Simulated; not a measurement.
# TaP: element swaps in one structure

Computed with an electronic-structure code (DFT r2SCAN, scalar-relativistic, plane waves, PAW, unless a step's input says otherwise).

## 1. The starting structure

It takes space group P-6m2 (No. 187, hexagonal). The conventional cell has a = 3.316 Å, b = 3.316 Å, c = 3.316 Å, α = 90.00°, β = 90.00°, γ = 120.00°. Around Ta (site symmetry -6m2) lie 6 P at 2.53 Å. P (site symmetry -6m2) has 6 Ta at 2.53 Å as nearest neighbours.

Coordinates:

```
Ta P
1.0
     3.31554    0.00000    0.00000
    -1.65777    2.87134    0.00000
     0.00000    0.00000    3.31574
Ta P
1 1
Direct
  0.66667 0.33333 0.00000
  0.00000 0.00000 0.50000
```

It goes back to a database entry, which need not be the stable form.

This cell was relaxed beforehand with the same method: volume 15.78 Å³/atom, gap on the mesh none (metal).

## 2. P → Sb: the starting cell

TaSb starts from the relaxed positions of TaP, with all lengths scaled by 1.078 from the atoms' radii.

## 3. Quick check of gap, pressure and forces (TaSb)

input.yaml reads:

```yaml
crystal:
  lattice:
    - [3.5726590256, 0.0, 0.0]
    - [-1.7863295128, 3.0940134752, 0.0]
    - [0.0, 0.0, 3.5728723683]
  atoms:
    - { symbol: Ta, position: [0.6666666667, 0.3333333333, 0.0] }
    - { symbol: Sb, position: [0.0, 0.0, 0.5] }
basis:
  ecutwfc: 500
kpoints:
  mp_grid: { grid: [6, 6, 6] }
hamiltonian:
  xc: r2scan
scf:
  occupations: { method: gaussian, width: 0.1 }
output:
  forces: true
  stress: true
  eigenvalues: true
```

On the command line:

```console
> dft run input.yaml --threads 1 --pin off --max-ram 1331MiB --backend cpu --events-out ev --progress --plain --runs-dir out
```

What time and memory should one allow on 1 thread of an Arm CPU, shared host?

About 9.2 s, with a peak of 0.45 GiB.
